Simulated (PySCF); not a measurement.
**3-methylbutanoic acid (C5H10O2): electronic excitations at several levels of theory**

How much do the electronic excitations of 3-methylbutanoic acid (C5H10O2) (`CC(C)CC(=O)O`) depend on the level of theory, and what does each level cost?

The runs use PySCF 2.14.0, with density-fitted response routines of our own; the level of theory stands in each step. All values are computed, except where a source is named. Atoms count from 0, in the outputs and in this text.

**The experiment to reproduce.**

From Muller, Mokrushina, Arlt, J. Chem. Eng. Data 57 (2012) 1231, supporting information: dipole moment (phase not stated) 0.63 D.

The runs below are set against these values where they give the same quantity.

**1. The starting structure**

17 atoms, charge 0, multiplicity 1; geometry from: GFN2-xTB. The atoms were then displaced at random by about 0.01 Å, so the start is not that level's minimum.

Bonds of the start (Å): C0–C1 1.50, C1–C2 1.54, C1–C3 1.56, C3–C4 1.47, C4–O5 1.21, C4–O6 1.35, C0–H7 1.10, C0–H8 1.12, C0–H9 1.09, C1–H10 1.11, C2–H11 1.09, C2–H12 1.09, C2–H13 1.09, C3–H14 1.11, C3–H15 1.08, O6–H16 0.97.

**2. Geometry optimisation at PBE0-D3(BJ)/def2-SVP**

What the job is given:

```
{"job": {"xc": "PBE0", "basis": "def2-SVP", "d3": "d3bj", "grid": 1, "shake": 0.01, "kind": "geom"}, "charge": 0, "multiplicity": 1}
C     -0.791570     1.391560    -0.102600
C     -0.669260    -0.090940     0.107580
C     -1.799900    -0.848850    -0.609810
C      0.735720    -0.561200    -0.394110
C      1.837790    -0.112680     0.472640
O      1.753590     0.317310     1.603190
O      3.030650    -0.246110    -0.141620
H     -0.723980     1.664540    -1.170710
H     -1.779240     1.764540     0.277250
H     -0.037060     1.952030     0.439690
H     -0.727950    -0.292050     1.192670
H     -1.691290    -1.915140    -0.413910
H     -1.762360    -0.663160    -1.684080
H     -2.767440    -0.511240    -0.235880
H      0.735690    -1.667210    -0.402140
H      0.891500    -0.207190    -1.402110
H      3.748590     0.037630     0.440520
```

The run is started by

```
OMP_NUM_THREADS=1 python probes_run.py task.json out
```

One launch serves the whole session: the jobs run in the order shown.

Standard output:

```text
step   0  E = -346.38797911  max force = 0.040095
step   1  E = -346.39184257  max force = 0.006978
step   2  E = -346.39213153  max force = 0.002152
step   3  E = -346.39215431  max force = 0.002972
step   4  E = -346.39226687  max force = 0.000807
step   5  E = -346.39231286  max force = 0.000907
step   6  E = -346.39234867  max force = 0.000726
step   7  E = -346.39236206  max force = 0.000401
optimisation converged
```

Run time: 59 s. Hardware: 1 thread of Arm Neoverse V2, shared host; peak memory 0.6 GiB.

Step by step:

```
step  energy from step 0 (eV)  largest force component (eV/Å)
   0                   0.0000                          2.0618
   1                  -0.1051                          0.3588
   2                  -0.1130                          0.1107
   3                  -0.1136                          0.1528
   4                  -0.1167                          0.0415
   5                  -0.1179                          0.0466
   6                  -0.1189                          0.0373
   7                  -0.1193                          0.0206
```

Distances of close pairs at the start and the end, largest changes first:

```csv
bond,before (Å),after (Å),change (Å)
C1–C3,1.564,1.525,-0.039
C3–C4,1.472,1.505,+0.033
C3–H15,1.080,1.103,+0.023
C0–C1,1.502,1.524,+0.022
C0–H8,1.122,1.101,-0.021
C1–C2,1.539,1.523,-0.015
C0–H9,1.085,1.100,+0.015
C2–H12,1.091,1.103,+0.012
```

The next job starts from the end point, and lists it.

| at the end point | value |
| --- | --- |
| point group (found at 0.08 Å tolerance) | C1 |
| rotational constants (GHz, main isotopes) | 4.942, 1.525, 1.381 |
| dipole moment (D) | 1.36 |

**3. TDDFT and polarisability: HF/def2-SVPD**

What the job is given:

```
{"job": {"kind": "uv", "xc": "HF", "basis": "def2-SVPD", "ip": true}, "charge": 0, "multiplicity": 1}
C     -0.907451     1.331108     0.051502
C     -0.636038    -0.166654     0.134683
C     -1.732727    -0.970626    -0.552254
C      0.729383    -0.514864    -0.449251
C      1.885682     0.033397     0.342901
O      1.855233     0.344651     1.505081
O      3.004305     0.117697    -0.390866
H     -0.935199     1.668903    -0.998460
H     -1.877491     1.581379     0.507294
H     -0.134030     1.907238     0.580221
H     -0.606496    -0.445649     1.201988
H     -1.569124    -2.054808    -0.447369
H     -1.775812    -0.741589    -1.630496
H     -2.720169    -0.737335    -0.125178
H      0.870484    -1.610448    -0.473754
H      0.822627    -0.181250    -1.496276
H      3.697157     0.440234     0.206595
```

With the program's defaults for keys left out, this is: TDDFT HF/def2-SVPD, vertical, gas phase, core orbitals frozen in the response.

Standard output:

```text
final grid: 132176 points
cycle   1  E = -344.5073520950  dE =  1.379e+00  |g| = 8.432e-01  |ddm| = 5.323e+00
cycle   2  E = -344.6186972674  dE = -1.113e-01  |g| = 5.693e-01  |ddm| = 1.653e+00
cycle   3  E = -344.6772153576  dE = -5.852e-02  |g| = 8.942e-02  |ddm| = 8.215e-01
cycle   4  E = -344.6796554136  dE = -2.440e-03  |g| = 3.520e-02  |ddm| = 2.183e-01
cycle   5  E = -344.6799681694  dE = -3.128e-04  |g| = 8.874e-03  |ddm| = 6.175e-02
cycle   6  E = -344.6800111986  dE = -4.303e-05  |g| = 4.021e-03  |ddm| = 2.448e-02
cycle   7  E = -344.6800230586  dE = -1.186e-05  |g| = 1.391e-03  |ddm| = 1.483e-02
cycle   8  E = -344.6800244524  dE = -1.394e-06  |g| = 4.032e-04  |ddm| = 4.981e-03
cycle   9  E = -344.6800245565  dE = -1.041e-07  |g| = 7.643e-05  |ddm| = 1.722e-03
cycle  10  E = -344.6800245602  dE = -3.690e-09  |g| = 2.195e-05  |ddm| = 3.255e-04
cycle  11  E = -344.6800245604  dE = -2.329e-10  |g| = 7.091e-06  |ddm| = 7.800e-05
converged SCF energy = -344.6800245604

Static polarisability (au): isotropic 63.883, principal 57.008 63.407 71.236

Singlet excitations
state   eV       nm        f      main configurations
  1   6.7836    182.8   0.00046   H->L+7 0.24, H->L+5 0.23, H->L+10 0.10
  2   9.4045    131.8   0.13274   H->L 0.28, H-4->L+5 0.09
  3   9.8848    125.4   0.09771   H->L 0.37
  4   9.9247    124.9   0.01732   H-4->L 0.30, H-3->L 0.10, H-2->L 0.10
  5  10.4918    118.2   0.01058   H-1->L+1 0.23, H-1->L 0.17
  6  10.5131    117.9   0.00560   H-1->L+1 0.13, H-1->L 0.11
  7  10.7634    115.2   0.11186   H-2->L+1 0.28, H-2->L 0.24
  8  10.9207    113.5   0.05707   H-3->L 0.18, H-3->L+1 0.17, H->L+1 0.15
  9  11.0338    112.4   0.06194   H->L+2 0.17, H->L+4 0.14, H->L+3 0.08
 10  11.1764    110.9   0.02094   H-1->L+2 0.28, H-5->L+1 0.13

Triplet excitations (Tamm-Dancoff, eV): 6.2945 6.4060 9.3250 9.5710
Vertical ionisation energy (delta-SCF) = 9.3066 eV
```

Run time: 51 s. Hardware: 1 thread of Arm Neoverse V2, shared host; peak memory 0.79 GiB.

Frontier orbitals and where they lie:

| orbital | eV | atoms |
| --- | --- | --- |
| HOMO−3 | -13.23 | C1 16 %, C0 15 %, O5 13 % |
| HOMO−2 | -12.98 | C0 19 %, O5 17 %, C1 16 % |
| HOMO−1 | -12.77 | C1 27 %, H10 17 %, C0 12 % |
| HOMO | -12.34 | O5 52 %, C3 11 %, C4 10 % |
| LUMO | 2.36 | O6 29 %, C4 19 %, O5 10 % |
| LUMO+1 | 2.91 | C2 23 %, O6 14 %, H12 9 % |
| LUMO+2 | 3.35 | C0 17 %, O6 12 %, O5 11 % |

With each of the 10 states as a Gaussian band of 0.4 eV half-width at 1/e, the curve within the window shown has maxima at 129 nm (ε 7,000), 114 nm (ε 9,400) L/(mol cm). Beyond the last state computed it falls off for lack of states. The curve at chosen wavelengths:

(nm, ε (L/mol/cm)): (108, 1746), (112, 7938), (115, 8976), (119, 4322), (123, 4553), (126, 6302), (130, 6947), (134, 4992), (137, 2481), (141, 514), (145, 55), (148, 7), (152, 0), (156, 0), (160, 0), (163, 0), (167, 1), (171, 5), (174, 9), (178, 15), (182, 19), (185, 18), (189, 14), (193, 8), (196, 5), (200, 2)

Further results of this job:

```
           property  computed  measured
  dipole moment (D)      1.66      0.63
polarisability (Å³)      9.47         –
 HOMO–LUMO gap (eV)     14.71         –
      −ε(HOMO) (eV)     12.34         –
```

Measured: unstated (gas or solution; conformer average); Muller, Mokrushina, Arlt, J. Chem. Eng. Data 57 (2012) 1231, supporting information.

**4. TDDFT and polarisability: LDA/def2-SVPD**

The job, as its differences from that of step 3:

```diff
@@ -1,2 +1,2 @@
-{"job": {"kind": "uv", "xc": "HF", "basis": "def2-SVPD", "ip": true}, "charge": 0, "multiplicity": 1}
+{"job": {"kind": "uv", "xc": "LDA", "basis": "def2-SVPD", "ip": true}, "charge": 0, "multiplicity": 1}
 C     -0.907451     1.331108     0.051502
```

Level: TDDFT LDA/def2-SVPD, vertical, gas phase, core orbitals frozen in the response.

Standard output:

```text
coarse grid: 13808 points
cycle   1  E = -343.5741295359  dE =  6.776e-01  |g| = 1.055e+00  |ddm| = 6.660e+00
cycle   2  E = -342.6054941468  dE =  9.686e-01  |g| = 2.363e+00  |ddm| = 6.397e+00
cycle   3  E = -343.7334199147  dE = -1.128e+00  |g| = 6.209e-01  |ddm| = 5.615e+00
cycle   4  E = -343.8107730569  dE = -7.735e-02  |g| = 1.174e-01  |ddm| = 7.287e-01
cycle   5  E = -343.8120019108  dE = -1.229e-03  |g| = 7.531e-02  |ddm| = 2.087e-01
cycle   6  E = -343.8132470988  dE = -1.245e-03  |g| = 1.280e-02  |ddm| = 1.077e-01
cycle   7  E = -343.8132835668  dE = -3.647e-05  |g| = 4.273e-03  |ddm| = 3.157e-02
cycle   8  E = -343.8132877288  dE = -4.162e-06  |g| = 9.153e-04  |ddm| = 7.339e-03
final grid: 132176 points
cycle   9  E = -343.9029617146  dE = -7.403e-05  |g| = 4.180e-03  |ddm| = 2.114e-01
cycle  10  E = -343.9029544460  dE =  7.269e-06  |g| = 6.962e-03  |ddm| = 1.611e-02
cycle  11  E = -343.9029654572  dE = -1.101e-05  |g| = 1.686e-03  |ddm| = 1.009e-02
cycle  12  E = -343.9029659670  dE = -5.098e-07  |g| = 5.465e-04  |ddm| = 2.189e-03
cycle  13  E = -343.9029660213  dE = -5.428e-08  |g| = 1.413e-04  |ddm| = 8.048e-04
cycle  14  E = -343.9029660254  dE = -4.197e-09  |g| = 3.563e-05  |ddm| = 2.242e-04
cycle  15  E = -343.9029660257  dE = -2.183e-10  |g| = 1.456e-05  |ddm| = 6.301e-05
converged SCF energy = -343.9029660257

Static polarisability (au): isotropic 73.405, principal 63.745 71.536 84.934

Singlet excitations
state   eV       nm        f      main configurations
  1   5.6007    221.4   0.00028   H->L 1.00
  2   6.4658    191.8   0.05791   H->L+1 0.94
  3   6.5012    190.7   0.00228   H-1->L 0.93
  4   6.8918    179.9   0.00618   H-3->L 0.39, H-2->L 0.33, H->L+2 0.17
  5   6.9576    178.2   0.00615   H->L+2 0.78, H-3->L 0.11, H-4->L 0.09
  6   7.0177    176.7   0.01065   H-4->L 0.63, H-3->L 0.33
  7   7.5324    164.6   0.00780   H-1->L+1 0.99
  8   7.6227    162.7   0.00484   H->L+3 0.98
  9   7.6580    161.9   0.00034   H->L+4 0.97
 10   7.7441    160.1   0.00734   H-5->L 0.78, H-2->L+1 0.08

Triplet excitations (Tamm-Dancoff, eV): 5.1697 6.2107 6.3485 6.4661
Vertical ionisation energy (delta-SCF) = 10.0712 eV
Vertical electron affinity (delta-SCF) = -1.5320 eV
```

Run time: 2.1 min. Hardware: 1 thread of Arm Neoverse V2, shared host; peak memory 0.65 GiB.

Key values: HOMO -6.75 eV, LUMO -1.37 eV; lowest singlet 5.60 eV.

**5. TDDFT and polarisability: PBE/def2-SVPD**

The job, as its differences from that of step 4:

```diff
@@ -1,2 +1,2 @@
-{"job": {"kind": "uv", "xc": "LDA", "basis": "def2-SVPD", "ip": true}, "charge": 0, "multiplicity": 1}
+{"job": {"kind": "uv", "xc": "PBE", "basis": "def2-SVPD", "ip": true}, "charge": 0, "multiplicity": 1}
 C     -0.907451     1.331108     0.051502
```

Method: TDDFT PBE/def2-SVPD, vertical, gas phase, core orbitals frozen in the response.

Standard output:

```text
coarse grid: 13808 points
cycle   1  E = -346.0609541590  dE =  6.835e-01  |g| = 1.043e+00  |ddm| = 6.576e+00
cycle   2  E = -345.0941599341  dE =  9.668e-01  |g| = 2.349e+00  |ddm| = 6.840e+00
cycle   3  E = -346.2126983631  dE = -1.119e+00  |g| = 6.162e-01  |ddm| = 6.162e+00
cycle   4  E = -346.2895400568  dE = -7.684e-02  |g| = 1.191e-01  |ddm| = 7.411e-01
cycle   5  E = -346.2908923843  dE = -1.352e-03  |g| = 7.402e-02  |ddm| = 2.031e-01
cycle   6  E = -346.2921212312  dE = -1.229e-03  |g| = 1.238e-02  |ddm| = 1.078e-01
cycle   7  E = -346.2921558357  dE = -3.460e-05  |g| = 4.005e-03  |ddm| = 2.961e-02
cycle   8  E = -346.2921594994  dE = -3.664e-06  |g| = 9.214e-04  |ddm| = 7.020e-03
final grid: 132176 points
cycle   9  E = -346.3754604305  dE = -2.966e-05  |g| = 1.898e-02  |ddm| = 2.169e-01
cycle  10  E = -346.3751864367  dE =  2.740e-04  |g| = 4.105e-02  |ddm| = 6.983e-02
cycle  11  E = -346.3755270415  dE = -3.406e-04  |g| = 7.470e-03  |ddm| = 4.765e-02
cycle  12  E = -346.3755384326  dE = -1.139e-05  |g| = 1.080e-03  |ddm| = 8.300e-03
cycle  13  E = -346.3755386382  dE = -2.056e-07  |g| = 3.341e-04  |ddm| = 1.599e-03
cycle  14  E = -346.3755386632  dE = -2.505e-08  |g| = 5.757e-05  |ddm| = 6.544e-04
cycle  15  E = -346.3755386639  dE = -6.546e-10  |g| = 2.445e-05  |ddm| = 1.411e-04
converged SCF energy = -346.3755386639

Static polarisability (au): isotropic 72.485, principal 62.827 70.681 83.946

Singlet excitations
state   eV       nm        f      main configurations
  1   5.6240    220.5   0.00032   H->L 1.00
  2   6.3313    195.8   0.06020   H->L+1 0.98
  3   6.7503    183.7   0.00054   H-1->L 0.78, H-2->L 0.20
  4   6.8137    182.0   0.00636   H->L+2 0.94
  5   7.0934    174.8   0.00271   H-3->L 0.75, H-4->L 0.12, H-2->L 0.10
  6   7.1944    172.3   0.01055   H-4->L 0.80, H-3->L 0.17
  7   7.4795    165.8   0.00468   H->L+3 0.98
  8   7.4923    165.5   0.00054   H->L+4 0.96
  9   7.5602    164.0   0.00863   H-1->L+1 0.96
 10   7.6538    162.0   0.00670   H-2->L+1 0.59, H->L+5 0.33

Triplet excitations (Tamm-Dancoff, eV): 5.1277 6.0956 6.1798 6.6875
Vertical ionisation energy (delta-SCF) = 9.8967 eV
```

It took 94 s on 1 thread of Arm Neoverse V2, shared host; peak memory 0.73 GiB.

Key values: HOMO -6.54 eV, LUMO -1.11 eV; lowest singlet 5.62 eV.

(Continued in part 2 of 2.)
